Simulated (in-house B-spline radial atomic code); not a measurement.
# Pu¹³⁺: ionisation energy by several methods

One table from this session's results is given with a row withheld; the runs are named, their logs left out.

The numbers are computed with in-house B-spline radial atomic code version 1 (scalar-relativistic (X2C), several functionals, spin-polarised; spherical all-electron atom at the radial basis limit), except any that are marked as measured or tabulated.

### What is computed

| Property | Result |
| --- | --- |
| element | plutonium (Z = 94) |
| charge | +13 |
| electrons | 81 |
| configuration | [Xe] 4f14 5d10 6s2 6p1 |
| nucleus | Fermi, rms radius 5.895 fm |

The outer shells:

[Xe] 4f14 5d10 6s2 6p1
```
[Xe] core
4f [↑↓][↑↓][↑↓][↑↓][↑↓][↑↓][↑↓]
5d [↑↓][↑↓][↑↓][↑↓][↑↓]
6s [↑↓]
6p [↑ ][  ][  ]
```

Where spins are not typed, each open shell is filled with up spins first.

The first run:

Input settings:

```ini
Z = 94
electrons = 81.0
configuration = [Xe] 4f14 5d10 6s2 6p1
hamiltonian = x2c
method = rpbe,pbe
spin_polarised = True
nucleus = fermi
rms_radius = 5.8948
mass_number = 244
atomic_mass = 244.064204401
speed_of_light = 137.035999084
```

Among the steps run: RPBE; PBE; M06-L; OLYP; BLYP.

One of the session's tables, all rows but one given; the rest of the session is left out.

```
method  ΔSCF (eV)
  RPBE          ?
   PBE     207.39
  OLYP     207.37
  BLYP     207.60
 M06-L     205.88
```

Estimate the missing values for RPBE.

**Answer.** ΔSCF (eV): 207.13. In the column «ΔSCF (eV)» it lies between M06-L (205.88) and OLYP (207.37).

Members of this set that are not shown: 2 used exact exchange with fractional occupations of an open shell, which is unsound here.

Limits of these values: Meta-GGA runs start from a PBE run whose iterations are not counted.

Run times: 5 timed runs behind this took 0.3 to 3.6 s of wall time each (median 0.49 s), on one thread (processor not recorded).
